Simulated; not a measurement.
# BaTiO3: scans of the energy surface, part 2 of 3

The task, for BaTiO3: relax the cell and break the symmetry and see whether a relaxation comes back.

DFT r2SCAN, scalar-relativistic, plane waves, PAW. The steps go on from the part before.

## Step 4: The reference: the undisturbed cell on the scan's mesh

Contents of input.yaml:

```yaml
crystal:
  lattice:
    - [3.9940382582, 0.0, 0.0]
    - [0.0, 3.9940382582, 0.0]
    - [0.0, 0.0, 3.9940382582]
  atoms:
    - { symbol: Ba, position: [0.5, 0.5, 0.5] }
    - { symbol: Ti, position: [0.0, 0.0, 0.0] }
    - { symbol: O, position: [0.5, 0.0, 0.0] }
    - { symbol: O, position: [0.0, 0.5, 0.0] }
    - { symbol: O, position: [0.0, 0.0, 0.5] }
basis:
  ecutwfc: 500
kpoints:
  mp_grid: { grid: [6, 6, 6] }
hamiltonian:
  xc: r2scan
scf:
  occupations: { method: gaussian, width: 0.05 }
output:
  forces: true
  stress: true
  eigenvalues: true
  write_density: true
  write_potential: true
  elf: true
  volumetric_format: npy
```

Launch:

```bash
$ dft run input.yaml --threads 1 --pin off --max-ram 2560MiB --backend cpu --events-out ev --progress --plain --runs-dir out
```

What it wrote:

```text
Warning: RAYON_NUM_THREADS=1 ignored (pool sized by the plan → 1); use --threads N
Engine: dft, x86_64-unknown-linux-gnu
Pseudopotentials: kind: paw
Pseudopotential: Ba, paw, valence charge 10, recommended cutoff 500 eV (meta_gga), Ba.paw
Pseudopotential: Ti, paw, valence charge 12, recommended cutoff 500 eV (meta_gga), Ti.paw
Pseudopotential: O, paw, valence charge 6, recommended cutoff 500 eV (meta_gga), O.paw
Functional definition: r2SCAN
  parameter k0 = 0.174
  parameter k1 = 0.065
  parameter a1 = 4.9479
  exchange = r2scan_x(k0 = k0, k1 = k1, a1 = a1)
  correlation = r2scan_c
Crystal: 5 atoms, lattice volume = 63.714 Å³
Basis set: ecut = 500 eV, 1647 PW (Γ), exchange–correlation on 120×120×120 points (64 copies of the dense FFT grid, shifted against one another)
Bands: 25, of which v1, the nominal top of the filled ones, is band 20 counted from 1 (19 counted from 0)
Symmetry: 48 space group operations
Space group: Pm-3m (ITA 221), of the structure as read, at distance tolerance 4.0e-5 Å
k-points: 20 of 216
Non-local potential: Ba, projectors of the file, l = 0: 3, l = 1: 2, l = 2: 2, l = 3: 2
Non-local potential: Ti, projectors of the file, l = 0: 3, l = 1: 2, l = 2: 3, l = 3: 1
Non-local potential: O, projectors of the file, l = 0: 2, l = 1: 2, l = 2: 1
PAW form: soft (Blöchl's): semilocal exchange-correlation on the pseudo side does not see the compensation charge
PAW frozen core: Ba, regenerated for the run's functional (the file was generated under x = pbe(κ = 0.804, μ = 0.2195149727645171), c = pbe(β = 0.06672455060314922))
PAW frozen core: Ti, regenerated for the run's functional (the file was generated under x = pbe(κ = 0.804, μ = 0.2195149727645171), c = pbe(β = 0.06672455060314922))
PAW frozen core: O, regenerated for the run's functional (the file was generated under x = pbe(κ = 0.804, μ = 0.2195149727645171), c = pbe(β = 0.06672455060314922))
PAW one-centre angular grid: Ba, 302 points (default); XC on 160 Gauss nodes
PAW one-centre angular grid: Ti, 590 points (default); XC on 160 Gauss nodes
PAW one-centre angular grid: O, 302 points (default); XC on 160 Gauss nodes
Initial density: superposition of atomic densities (neutral atoms: chi_scale 0, normalization atom), corrected by the library's trained network
Initial wavefunctions: pseudopotential atomic-orbital guess
Functional: x = r2scan, c = r2scan; τ floored in thin density (d = 2e-4 eV/Å³)
SCF iter   1: F=—  HF=-10183.695766 eV  |F-HF|=—  |Δ(HF+E_count)|=         —  Δρ=2.19e-2  dr2=3.83e-1  dr2_τ=2.42e-1  ethr=1.77e-3  ⟨swp⟩=6.2  Hψ=2525  notcnv=0
preconditioner: auto → Resta (q_TF=auto, 2.525 Å⁻¹)  ε∞=5.1  [insulator: Δε(μ)=2.691 eV  Ē_g=12.944 eV  σ=0.050 eV  W_gap=1.00  n_scr=18 (ndim 8)  ℏωp=26.3 eV  f_vac=0.000  D(μ)=0.00/eV (n_scr^D=0)  ε∞_Penn≈5.1]
SCF iter   2: F=—  HF=-10183.800518 eV  |F-HF|=—  |Δ(HF+E_count)|=   1.05e-1  Δρ=1.12e-2  dr2=4.77e-2  dr2_τ=2.05e-2  ethr=9.59e-4  ⟨swp⟩=3.5  Hψ=1113  notcnv=0  defer=20
SCF iter   3: F=—  HF=-10183.794255 eV  |F-HF|=—  |Δ(HF+E_count)|=   6.26e-3  Δρ=3.67e-3  dr2=5.76e-3  dr2_τ=4.24e-4  ethr=1.19e-4  ⟨swp⟩=2.0  Hψ=740  notcnv=0  defer=20
SCF iter   4: F=—  HF=-10183.793471 eV  |F-HF|=—  |Δ(HF+E_count)|=   7.84e-4  Δρ=1.55e-3  dr2=1.08e-3  dr2_τ=1.64e-4  ethr=1.44e-5  ⟨swp⟩=2.0  Hψ=871  notcnv=0  defer=20
SCF iter   5: F=—  HF=-10183.793314 eV  |F-HF|=—  |Δ(HF+E_count)|=   1.58e-4  Δρ=3.27e-4  dr2=5.16e-5  dr2_τ=4.00e-6  ethr=2.71e-6  ⟨swp⟩=2.6  Hψ=737  notcnv=0  defer=20
SCF iter   6: F=—  HF=-10183.793311 eV  |F-HF|=—  |Δ(HF+E_count)|=   2.31e-6  Δρ=7.82e-5  dr2=4.59e-6  dr2_τ=2.87e-7  ethr=1.29e-7  ⟨swp⟩=2.5  Hψ=787  notcnv=0  defer=20
SCF iter   7: F=-10183.793311 eV  HF=-10183.793311 eV  |F-HF|=1.39e-9  |Δ(HF+E_count)|=   4.40e-7  Δρ=7.74e-6  dr2=3.21e-8  dr2_τ=9.08e-9  ethr=2.50e-10  ⟨swp⟩=11.3  Hψ=3785  notcnv=0
SCF 1 converged in 7 iterations: F = -10183.793311 eV  dr2 = 3.21e-8
SCF converged after 7 iterations
Free energy (F): -10183.793311 eV
Harris-Foulkes:  -10183.793311 eV  (|F-HF|=1.39e-9)
Internal energy: -10183.793311 eV  (E = F + TS)
E sigma→0 (E₀):  -10183.793311 eV
Fermi energy:    11.168104 eV
--- Per-component energies (eV) ---
  E_band       = -170.412190
  E_kinetic    = 974.009687
  E_local      = -2083.899392  (includes V_loc(G=0)·N_el)
  E_nonlocal   = 199.326355
  E_hartree    = 814.267558
  E_xc         = -475.515919
  E_vxc        = -604.448724  (∫ρ·V_xc dr)
  E_paw        = -6784.858684  (= ΣΔE_a)
  E_vpaw       = -320.652345  (= ΣTr[D̂ρ^β])
  E_aug_tail   = 0.002994  (compensation charges beyond the density's cutoff)
  E_vtau       = 36.715641  (kinetic-family band-sum trace: ∫τ·v_τ [+ j·A + Jᵃ·Aᵃ] dr)
  E_ewald      = -2826.847046
  E_core_change = -0.278864  (= ΣΔE_core)
  E_smearing   = -0.000000  (= −TS)
  E_closure    = -0.000000  (closes the sum)
  Σ components = -10183.793311   (vs F -10183.793311, Δ=0.00e0)
--- Forces (eV/Å), atoms counted from 1 ---
  atom   1  Ba     0.00000000     0.00000000     0.00000000
  atom   2  Ti    -0.00000000     0.00000000     0.00000000
  atom   3  O     -0.00000000    -0.00000000    -0.00000000
  atom   4  O      0.00000000     0.00000000    -0.00000000
  atom   5  O      0.00000000     0.00000000     0.00000000
  max |Σ_I F_I| component: 1.18e-29 eV/Å
--- Stress (GPa, compression-positive) ---
        0.000661       0.000000       0.000000
       -0.000000       0.000661      -0.000000
        0.000000       0.000000       0.000661
  P = ⅓ Tr σ = 0.0007 GPa (0.007 kbar)
--- Band table (eV; the first three rows and the last of 20) ---
  k-point 0: bands = ["-48.7531", "-23.8966", "-23.8966", "-23.8966", "-15.1976", "-7.7538", "-7.1295", "-7.1295", "0.0224", "0.0224", "0.0224", "7.7607", "7.7607", "7.7607", "8.9306", "8.9306", "8.9306", "9.9744", "9.9744", "9.9744", "12.2541", "12.2541", "12.2541", "14.3748", "14.3748"]
  k-point 1: bands = ["-48.7529", "-23.9112", "-23.8960", "-23.8960", "-15.1639", "-7.7766", "-7.1219", "-7.0919", "0.0661", "0.0661", "0.1255", "7.3071", "7.6855", "7.6855", "8.6736", "8.6736", "8.7241", "9.3531", "9.7892", "9.7892", "12.2840", "12.7523", "12.7523", "14.3764", "15.0937"]
  k-point 2: bands = ["-48.7524", "-23.9402", "-23.8950", "-23.8950", "-15.0946", "-7.9094", "-7.1065", "-6.9116", "0.1569", "0.1569", "0.3295", "6.4184", "7.4523", "7.4523", "8.3546", "8.3546", "8.3598", "8.5147", "9.5040", "9.5040", "12.3452", "13.5863", "13.5863", "14.3792", "16.1108"]
  k-point 19: bands = ["-48.7503", "-23.9486", "-23.9486", "-23.9486", "-14.9021", "-6.8678", "-6.8678", "-6.8678", "-0.7098", "-0.7098", "-0.7098", "5.5427", "6.1302", "6.1302", "7.7253", "7.7253", "7.7253", "10.0821", "10.0821", "10.0821", "14.6681", "14.6681", "14.6681", "17.6313", "17.6313"]
```

Wall time 21 s (1 thread of AMD EPYC (Zen 3), shared host); peak memory 0.49 GiB.

Density in a lattice plane of the grid's cell (edges 3.99 and 3.99 Å, at 0.000 of the third edge), which holds Ti and O.

Values in e/Å³, 12 rows by 12 columns:
```
8.00 5.60 1.67 0.47 1.15 3.38 5.25 3.38 1.15 0.47 1.67 5.60
2.78 1.67 0.48 0.25 0.48 1.05 1.54 1.05 0.48 0.25 0.48 1.67
0.63 0.47 0.25 0.15 0.17 0.25 0.31 0.25 0.17 0.15 0.25 0.47
1.70 1.15 0.48 0.17 0.10 0.09 0.10 0.09 0.10 0.17 0.48 1.15
5.23 3.38 1.05 0.25 0.09 0.05 0.05 0.05 0.09 0.25 1.05 3.38
7.59 5.25 1.54 0.31 0.10 0.05 0.04 0.05 0.10 0.31 1.54 5.25
5.23 3.38 1.05 0.25 0.09 0.05 0.05 0.05 0.09 0.25 1.05 3.38
1.70 1.15 0.48 0.17 0.10 0.09 0.10 0.09 0.10 0.17 0.48 1.15
0.63 0.47 0.25 0.15 0.17 0.25 0.31 0.25 0.17 0.15 0.25 0.47
2.78 1.67 0.48 0.25 0.48 1.05 1.54 1.05 0.48 0.25 0.48 1.67
8.00 5.60 1.67 0.47 1.15 3.38 5.25 3.38 1.15 0.47 1.67 5.60
9.95 8.00 2.78 0.63 1.70 5.23 7.59 5.23 1.70 0.63 2.78 8.00
```
Columns run along the first of these edges and rows up along the second, over one cell in 12 and 12 even steps from the bottom left corner. Atoms in the plane (fractional): Ti at (0.00, 0.00), O at (0.50, 0.00), O at (0.00, 0.50).

ELF in the same plane.

Ten even steps from '0' (0.00) to '9' (0.83):
```
125763269986568996236752
677742168999899986124777
876421157999999975112467
432100135789998753100123
222111012467776421011122
777653100123332100135677
999986310000000001368999
899998521000000012589999
568998631000000013689986
247999741000000014799974
568998631000000013689986
899998521000000012589999
999986310000000001368999
777653100123332100135677
222111012467776421011122
432100135789998753100123
876421157999999975112467
677742168999899986124777
125763269986568996236752
004763269974247996236740
```
Columns run along the first of these edges and rows up along the second, over one cell in 24 and 20 even steps from the bottom left corner. Atoms in the plane (fractional): Ti at (0.00, 0.00), O at (0.50, 0.00), O at (0.00, 0.50).

Both are smooth fields of the valence electrons: close to the nuclei they are not physical.

Outside the cores ELF peaks at 0.83 in the shell around O, 0.6 Å from O.

The reference gives a free energy of -10183.7933 eV, pressure 0.00 GPa, largest force 0.000 eV/Å and gap on the mesh 2.17 eV.

## Step 5: Breaking the symmetry

All atoms moved at random, sigma 0.1 Å a component. Displacements in the unstrained cell, with the mean shift removed:

```tsv
atom	ux (Å)	uy (Å)	uz (Å)
Ba1	-0.127	-0.028	0.140
Ti2	0.137	0.187	-0.123
O3	0.016	-0.013	0.002
O4	-0.010	-0.090	0.051
O5	-0.016	-0.057	-0.070
```

## Step 6: Single point of the disturbed structure

Contents of input.yaml:

```yaml
crystal:
  lattice:
    - [3.9940382582, 0.0, 0.0]
    - [0.0, 3.9940382582, 0.0]
    - [0.0, 0.0, 3.9940382582]
  atoms:
    - { symbol: Ba, position: [0.4681990863, 0.4930344196, 0.5350685926] }
    - { symbol: Ti, position: [0.0343041399, 0.0468296757, -0.0307213642] }
    - { symbol: O, position: [0.503980852, -0.0031413832, 0.0005111966] }
    - { symbol: O, position: [-0.0023917292, 0.4775276139, 0.0127017678] }
    - { symbol: O, position: [-0.0040923491, -0.014250326, 0.4824398071] }
basis:
  ecutwfc: 500
kpoints:
  mp_grid: { grid: [6, 6, 6] }
hamiltonian:
  xc: r2scan
scf:
  occupations: { method: gaussian, width: 0.05 }
output:
  forces: true
  stress: true
  eigenvalues: true
```

Launch:

```bash
$ dft run input.yaml --threads 1 --pin off --max-ram 2560MiB --backend cpu --events-out ev --progress --plain --runs-dir out
```

What it wrote (excerpt; [...] marks lines left out):

```text
Warning: RAYON_NUM_THREADS=1 ignored (pool sized by the plan → 1); use --threads N
[...]
[... 5 set-up lines as earlier in the session ...]
[...]
Crystal: 5 atoms, lattice volume = 63.714 Å³
[...]
  atom   2  Ti    -1.14999675    -2.48431710     1.17274066
  atom   3  O     -0.60948251     0.02422113    -0.33276283
  atom   4  O      0.04651013     1.31070790    -0.44621381
  atom   5  O      0.21827295     0.28832839     1.19961119
[...]
--- Stress (GPa, compression-positive) ---
        4.504911       1.545393      -2.463867
        1.545393      14.010942      -2.058600
       -2.463867      -2.058599       2.225981
  P = ⅓ Tr σ = 6.9139 GPa (69.139 kbar)
--- Band table (eV; the first three rows and the last of 112) ---
[... band rows left out ...]
[...]
```

Wall time 2.2 min (1 thread of AMD EPYC (Zen 3), shared host); peak memory 0.56 GiB.

## Step 7: The disturbance

All Ti atoms moved 0.8 Å in one direction. Displacements in the unstrained cell, with the mean shift removed:

```tsv
atom	ux (Å)	uy (Å)	uz (Å)
Ba1	0.036	-0.151	-0.041
Ti2	-0.143	0.602	0.163
O3	0.036	-0.151	-0.041
O4	0.036	-0.151	-0.041
O5	0.036	-0.151	-0.041
```

## Step 8: Single point of the disturbed structure

Contents of input.yaml:

```yaml
crystal:
  lattice:
    - [3.9940382582, 0.0, 0.0]
    - [0.0, 3.9940382582, 0.0]
    - [0.0, 0.0, 3.9940382582]
  atoms:
    - { symbol: Ba, position: [0.5089436972, 0.4623032971, 0.4898142772] }
    - { symbol: Ti, position: [-0.0357747886, 0.1507868116, 0.0407428911] }
    - { symbol: O, position: [0.5089436972, -0.0376967029, -0.0101857228] }
    - { symbol: O, position: [0.0089436972, 0.4623032971, -0.0101857228] }
    - { symbol: O, position: [0.0089436972, -0.0376967029, 0.4898142772] }
basis:
  ecutwfc: 500
kpoints:
  mp_grid: { grid: [6, 6, 6] }
hamiltonian:
  xc: r2scan
scf:
  occupations: { method: gaussian, width: 0.05 }
output:
  forces: true
  stress: true
  eigenvalues: true
```

Launch:

```bash
$ dft run input.yaml --threads 1 --pin off --max-ram 2560MiB --backend cpu --events-out ev --progress --plain --runs-dir out
```

What it wrote (excerpt; [...] marks lines left out):

```text
Warning: RAYON_NUM_THREADS=1 ignored (pool sized by the plan → 1); use --threads N
[...]
[... 5 set-up lines as earlier in the session ...]
[...]
Crystal: 5 atoms, lattice volume = 63.714 Å³
[...]
  atom   2  Ti    -3.71223765   -48.56418210     4.00742522
  atom   3  O     -0.76213512     1.98682308     0.09049205
  atom   4  O      5.41235805    42.14737918    -6.11213017
  atom   5  O     -0.04356409     1.94623490     1.00057018
[...]
--- Stress (GPa, compression-positive) ---
       18.204794      16.227994      -2.090844
       16.227990     126.671444     -18.655227
       -2.090844     -18.655229      19.908497
  P = ⅓ Tr σ = 54.9282 GPa (549.282 kbar)
--- Band table (eV; the first three rows and the last of 112) ---
[... band rows left out ...]
[...]
```

Run time: 2.2 min. Hardware: 1 thread of AMD EPYC (Zen 3), shared host; peak memory 0.56 GiB.

(Part 2 of 3 ends here.)
